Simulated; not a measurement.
# C3H11AsSi: one molecule under many settings

Aim: run C3H11AsSi under a spread of inputs, and see what each costs and gives.

Computed with an electronic-structure code, Gaussian basis. Level: the settings change from run to run.

## 1. The relaxed structure

The geometry comes from an earlier relaxation with PBE0-D4 in a triple-zeta def2 set; it is a stationary point, not always the lowest conformer.

SMILES `CC[As](C)[SiH3]`, 16 atoms, charge 0, spin multiplicity 1.

Atoms are counted from 1 here; the program's logs count them from 0.

Bond lengths: C1–C2 1.517 Å, C1–H6 1.093 Å, C1–H7 1.093 Å, C1–H8 1.093 Å, C2–As3 1.985 Å, C2–H9 1.093 Å, C2–H10 1.094 Å, As3–C4 1.976 Å, As3–Si5 2.359 Å, C4–H11 1.090 Å, C4–H12 1.091 Å, C4–H13 1.091 Å, Si5–H14 1.492 Å, Si5–H15 1.488 Å, Si5–H16 1.488 Å. Angles: C2–C1–H6 111.1°, C2–C1–H7 111.7°, C2–C1–H8 111.4°, H6–C1–H7 107.4°, H6–C1–H8 107.7°, H7–C1–H8 107.4°, C1–C2–As3 112.4°, C1–C2–H9 111.4°, C1–C2–H10 110.7°, As3–C2–H9 109.2°, As3–C2–H10 105.5°, H9–C2–H10 107.4°, C2–As3–C4 97.4°, C2–As3–Si5 96.5°, C4–As3–Si5 95.3°, As3–C4–H11 109.3°, As3–C4–H12 108.3°, As3–C4–H13 112.1° and more.

Geometry (Å):

```mol
C3H11AsSi
  3D, bonds by distance, orders not assigned

 16 15  0  0  0  0  0  0  0  0999 V2000
    0.6452    1.1757   -1.8587 C   0  0
    0.6958   -0.1224   -1.0745 C   0  0
   -1.0347   -0.5457   -0.1997 As  0  0
   -0.4073   -2.0756    0.8813 C   0  0
   -0.8508    1.0383    1.5387 Si  0  0
    1.5858    1.3529   -2.3870 H   0  0
    0.4697    2.0348   -1.2061 H   0  0
   -0.1554    1.1611   -2.6024 H   0  0
    1.4847   -0.1018   -0.3186 H   0  0
    0.9016   -0.9668   -1.7383 H   0  0
   -1.1785   -2.3479    1.6024 H   0  0
   -0.2446   -2.9229    0.2137 H   0  0
    0.5201   -1.8509    1.4097 H   0  0
    0.5164    1.0240    2.1365 H   0  0
   -1.8372    0.7124    2.6046 H   0  0
   -1.1340    2.4123    1.0427 H   0  0
  1  2  8  0
  2  3  8  0
  3  4  8  0
  3  5  8  0
  1  6  8  0
  1  7  8  0
  1  8  8  0
  2  9  8  0
  2 10  8  0
  4 11  8  0
  4 12  8  0
  4 13  8  0
  5 14  8  0
  5 15  8  0
  5 16  8  0
M  END
```

## 2. r2SCANh/cc-pVTZ-DK

Options: density fitting with cc-pVTZ-jkfit.

The input, in.yaml:

```yaml
crystal:
  periodic: [false, false, false]
  atoms:
    - {symbol: C, position_ang: [0.645238, 1.175650, -1.858694]}
    - {symbol: C, position_ang: [0.695780, -0.122408, -1.074499]}
    - {symbol: As, position_ang: [-1.034664, -0.545654, -0.199737]}
    - {symbol: C, position_ang: [-0.407308, -2.075636, 0.881318]}
    - {symbol: Si, position_ang: [-0.850786, 1.038313, 1.538741]}
    - {symbol: H, position_ang: [1.585846, 1.352924, -2.387004]}
    - {symbol: H, position_ang: [0.469656, 2.034792, -1.206060]}
    - {symbol: H, position_ang: [-0.155434, 1.161059, -2.602362]}
    - {symbol: H, position_ang: [1.484737, -0.101788, -0.318631]}
    - {symbol: H, position_ang: [0.901604, -0.966808, -1.738311]}
    - {symbol: H, position_ang: [-1.178455, -2.347888, 1.602395]}
    - {symbol: H, position_ang: [-0.244575, -2.922926, 0.213680]}
    - {symbol: H, position_ang: [0.520107, -1.850860, 1.409682]}
    - {symbol: H, position_ang: [0.516429, 1.023974, 2.136468]}
    - {symbol: H, position_ang: [-1.837218, 0.712359, 2.604584]}
    - {symbol: H, position_ang: [-1.133954, 2.412298, 1.042728]}
basis:
  gaussian: {orbitals: cc-pVTZ-DK, fitting: {mean_field: cc-pVTZ-jkfit}}
hamiltonian: {xc: {name: r2SCANh}}
output: {forces: true}
```

Run with:

```
$ dft run in.yaml --threads 4 --pin off --events-out ev --progress --plain --max-ram 11315MiB
```

The log of the run (excerpt; [...] marks lines left out):

```text
Functional definition: r2SCANh
  name "r2SCANh"
  cite "Bursch, Neugebauer, Ehlert & Grimme, J. Chem. Phys. 156, 134105 (2022) doi:10.1063/5.0086040"
  cite "Furness, Kaplan, Ning, Perdew & Sun, J. Phys. Chem. Lett. 11, 8208 (2020) doi:10.1021/acs.jpclett.0c02405"
  cite "Furness, Kaplan, Ning, Perdew & Sun, J. Phys. Chem. Lett. 11, 9248 (2020) doi:10.1021/acs.jpclett.0c03077"
  parent r2scan
[...]
895 factors; integrals over basis functions are off by at most 7.4e-1 eV
[...]
mean field -72703.04304700 eV, -2671.7875520845 hartree, gradient 3.3e-6 eV, S^2 0.000000; 0 other end points of the search recorded, 0 dependent functions left out
[...]
reference -72703.04306024 eV, -2671.7875525713 hartree; 38, 38 occupied and 283, 283 virtual orbitals, 895 factors
Total energy: -72703.04306024 eV, -2671.7875525713 hartree
Relativity: scalar
Atom 0 at     0.645238     1.175650    -1.858694 Å, force    -0.018649     0.110753    -0.064333 eV/Å
Atom 1 at     0.695780    -0.122408    -1.074499 Å, force     0.140882    -0.084097     0.017941 eV/Å
Atom 2 at    -1.034664    -0.545654    -0.199737 Å, force    -0.075629     0.009305    -0.024464 eV/Å
Atom 3 at    -0.407308    -2.075636     0.881318 Å, force     0.054321    -0.097656     0.075671 eV/Å
Atom 4 at    -0.850786     1.038313     1.538741 Å, force     0.004645     0.013812     0.017466 eV/Å
Atom 5 at     1.585846     1.352924    -2.387004 Å, force    -0.072419    -0.015846     0.037995 eV/Å
Atom 6 at     0.469656     2.034792    -1.206060 Å, force     0.014851    -0.073581    -0.049317 eV/Å
Atom 7 at    -0.155434     1.161059    -2.602362 Å, force     0.065608     0.001047     0.057935 eV/Å
Atom 8 at     1.484737    -0.101788    -0.318631 Å, force    -0.058213    -0.002704    -0.052593 eV/Å
Atom 9 at     0.901604    -0.966808    -1.738311 Å, force    -0.027019     0.056382     0.052784 eV/Å
Atom 10 at    -1.178455    -2.347888     1.602395 Å, force     0.061755     0.031436    -0.062858 eV/Å
Atom 11 at    -0.244575    -2.922926     0.213680 Å, force    -0.014125     0.080229     0.043971 eV/Å
Atom 12 at     0.520107    -1.850860     1.409682 Å, force    -0.075026    -0.017807    -0.043828 eV/Å
Atom 13 at     0.516429     1.023974     2.136468 Å, force    -0.019868     0.003191    -0.005845 eV/Å
Atom 14 at    -1.837218     0.712359     2.604584 Å, force     0.017469     0.007303    -0.016426 eV/Å
Atom 15 at    -1.133954     2.412298     1.042728 Å, force     0.001416    -0.021767     0.015901 eV/Å
Dipole moment:     0.221512    -0.117708    -0.052272 e Å
```

Run time: 11 s. Hardware: 4 threads of Arm Neoverse V2, shared host; peak memory 0.79 GiB.

Largest force 0.165 eV/Å, dipole 1.23 D.

## 3. revPBE/def2-TZVP

Set apart from the defaults: charge -1, multiplicity 2, density fitting with def2-universal-jkfit, finite nuclei, D3(BJ) dispersion, the search for lower states set to light.

Edit in.yaml of step 2 so:

```diff
@@ -20,4 +20,6 @@
 basis:
-  gaussian: {orbitals: cc-pVTZ-DK, fitting: {mean_field: cc-pVTZ-jkfit}}
-hamiltonian: {xc: {name: r2SCANh}}
-output: {forces: true}
+  gaussian: {orbitals: def2-TZVP, fitting: {mean_field: def2-universal-jkfit}, nuclear_model: gaussian}
+total_charge: -1
+magnetization: {spin_polarized: true, initial_magnetization: 1}
+hamiltonian: {xc: {name: revPBE}, dispersion: d3bj}
+scf: {lower_state_search: light}
```

Launched as before.

The log of the run (excerpt; [...] marks lines left out):

```text
Functional definition: revPBE
  name "revPBE"
  cite "Zhang & Yang, Phys. Rev. Lett. 80, 890 (1998) doi:10.1103/PhysRevLett.80.890"
  cite "Perdew, Burke & Ernzerhof, Phys. Rev. Lett. 77, 3865 (1996) doi:10.1103/PhysRevLett.77.3865"
[...]
817 factors; integrals over basis functions are off by at most 6.1e-1 eV
[...]
mean field -72001.67534210 eV, -2646.0127643339 hartree, gradient 2.3e-6 eV, S^2 0.752308; 9 other end points of the search recorded, 0 dependent functions left out
reference -72001.67540839 eV, -2646.0127667699 hartree; 39, 38 occupied and 205, 206 virtual orbitals, 817 factors
Total energy: -72002.67340464 eV, -2646.0494424554 hartree
```

It took 20 s on 4 threads of Arm Neoverse V2, shared host; peak memory 0.58 GiB.

⟨S²⟩ 0.752.

## 4. PBE0-DH/aug-cc-pVDZ

This run has atoms shaken by 0.15 Å.

The input, in.yaml:

```yaml
crystal:
  periodic: [false, false, false]
  atoms:
    - {symbol: C, position_ang: [0.631172, 1.157798, -2.012905]}
    - {symbol: C, position_ang: [0.668496, 0.038505, -1.055081]}
    - {symbol: As, position_ang: [-1.245826, -0.404955, -0.193222]}
    - {symbol: C, position_ang: [-0.391862, -2.074389, 0.933461]}
    - {symbol: Si, position_ang: [-0.654487, 1.130906, 1.589654]}
    - {symbol: H, position_ang: [1.590689, 1.454692, -2.529335]}
    - {symbol: H, position_ang: [0.617313, 2.045310, -1.192803]}
    - {symbol: H, position_ang: [-0.202454, 0.969592, -2.766599]}
    - {symbol: H, position_ang: [1.429879, 0.003915, -0.316201]}
    - {symbol: H, position_ang: [0.758243, -0.676771, -1.864219]}
    - {symbol: H, position_ang: [-1.478145, -2.407657, 1.385699]}
    - {symbol: H, position_ang: [-0.258623, -2.993533, 0.238001]}
    - {symbol: H, position_ang: [0.645324, -2.087172, 1.277824]}
    - {symbol: H, position_ang: [0.319294, 1.195117, 2.086184]}
    - {symbol: H, position_ang: [-1.917396, 0.518969, 2.574885]}
    - {symbol: H, position_ang: [-0.994363, 2.508682, 1.012876]}
basis:
  gaussian: {orbitals: aug-cc-pVDZ}
hamiltonian: {xc: {name: PBE0-DH}}
```

Same command.

The log of the run (excerpt; [...] marks lines left out):

```text
Functional definition: PBE0-DH
  name "PBE0-DH"
  cite "Brémond & Adamo, J. Chem. Phys. 135, 024106 (2011) doi:10.1063/1.3604569"
  cite "Perdew, Burke & Ernzerhof, Phys. Rev. Lett. 77, 3865 (1996) doi:10.1103/PhysRevLett.77.3865"
[...]
2342 factors; integrals over basis functions are off by at most 8.4e-4 eV
[...]
mean field -71981.61008891 eV, -2645.2753798799 hartree, gradient 6.7e-6 eV, S^2 0.000000; 0 other end points of the search recorded, 0 dependent functions left out
17 core orbitals not correlated: weight in the atoms' cores, before any rotation towards them, 1.000 or more for the frozen orbitals, at most 0.000 for the correlated occupied ones
reference -71981.61014205 eV, -2645.2753818327 hartree; 21, 21 occupied and 193, 193 virtual orbitals, 2342 factors
second order -25.20754602 eV of doubles, -0.00000000 eV of singles
Total energy: -71984.76108530 eV, -2645.3911768614 hartree
```

Run time: 12 s. Hardware: 4 threads of Arm Neoverse V2, shared host; peak memory 0.98 GiB.

## 5. revPBE0/aug-cc-pVDZ

This run has charge -1, multiplicity 2, D3(BJ) with three-body dispersion.

The input, in.yaml:

```yaml
crystal:
  periodic: [false, false, false]
  atoms:
    - {symbol: C, position_ang: [0.645238, 1.175650, -1.858694]}
    - {symbol: C, position_ang: [0.695780, -0.122408, -1.074499]}
    - {symbol: As, position_ang: [-1.034664, -0.545654, -0.199737]}
    - {symbol: C, position_ang: [-0.407308, -2.075636, 0.881318]}
    - {symbol: Si, position_ang: [-0.850786, 1.038313, 1.538741]}
    - {symbol: H, position_ang: [1.585846, 1.352924, -2.387004]}
    - {symbol: H, position_ang: [0.469656, 2.034792, -1.206060]}
    - {symbol: H, position_ang: [-0.155434, 1.161059, -2.602362]}
    - {symbol: H, position_ang: [1.484737, -0.101788, -0.318631]}
    - {symbol: H, position_ang: [0.901604, -0.966808, -1.738311]}
    - {symbol: H, position_ang: [-1.178455, -2.347888, 1.602395]}
    - {symbol: H, position_ang: [-0.244575, -2.922926, 0.213680]}
    - {symbol: H, position_ang: [0.520107, -1.850860, 1.409682]}
    - {symbol: H, position_ang: [0.516429, 1.023974, 2.136468]}
    - {symbol: H, position_ang: [-1.837218, 0.712359, 2.604584]}
    - {symbol: H, position_ang: [-1.133954, 2.412298, 1.042728]}
basis:
  gaussian: {orbitals: aug-cc-pVDZ}
total_charge: -1
magnetization: {spin_polarized: true, initial_magnetization: 1}
hamiltonian: {xc: {name: revPBE0}, dispersion: d3bjatm}
output: {forces: true}
```

The command is unchanged.

The log of the run (excerpt; [...] marks lines left out):

```text
Functional definition: revPBE0
  name "revPBE0"
  cite "Zhang & Yang, Phys. Rev. Lett. 80, 890 (1998) doi:10.1103/PhysRevLett.80.890"
  cite "Adamo & Barone, J. Chem. Phys. 110, 6158 (1999) doi:10.1063/1.478522"
  cite "Perdew, Burke & Ernzerhof, Phys. Rev. Lett. 77, 3865 (1996) doi:10.1103/PhysRevLett.77.3865"
[...]
2342 factors; integrals over basis functions are off by at most 6.9e-4 eV
[...]
mean field -72001.86990577 eV, -2646.0199144167 hartree, gradient 3.7e-6 eV, S^2 0.750061; 20 other end points of the search recorded, 0 dependent functions left out
[...]
reference -72001.86994650 eV, -2646.0199159137 hartree; 39, 38 occupied and 192, 193 virtual orbitals, 2342 factors
Total energy: -72002.74420456 eV, -2646.0520443046 hartree
Atom 0 at     0.645238     1.175650    -1.858694 Å, force    -0.005398     0.004567     0.043012 eV/Å
[...]
Atom 6 at     0.469656     2.034792    -1.206060 Å, force    -0.024834     0.176120     0.146487 eV/Å
Atom 7 at    -0.155434     1.161059    -2.602362 Å, force    -0.165530    -0.020774    -0.168862 eV/Å
Atom 8 at     1.484737    -0.101788    -0.318631 Å, force     0.142716    -0.006699     0.118199 eV/Å
Atom 9 at     0.901604    -0.966808    -1.738311 Å, force     0.073792    -0.181966    -0.137122 eV/Å
Atom 10 at    -1.178455    -2.347888     1.602395 Å, force    -0.172051    -0.080814     0.193142 eV/Å
Atom 11 at    -0.244575    -2.922926     0.213680 Å, force     0.069627    -0.225071    -0.164499 eV/Å
Atom 12 at     0.520107    -1.850860     1.409682 Å, force     0.207888     0.030722     0.106353 eV/Å
Atom 13 at     0.516429     1.023974     2.136468 Å, force     0.147855     0.010767     0.078406 eV/Å
Atom 14 at    -1.837218     0.712359     2.604584 Å, force    -0.186076    -0.049803     0.191934 eV/Å
Atom 15 at    -1.133954     2.412298     1.042728 Å, force    -0.065979     0.262013    -0.088165 eV/Å
Dipole moment:    -1.215831     0.388922     0.080799 e Å
```

It took 3.2 min on 4 threads of Arm Neoverse V2, shared host; peak memory 1.6 GiB.

Largest force 0.287 eV/Å, ⟨S²⟩ 0.750.

(Part 1 of 2 ends here.)
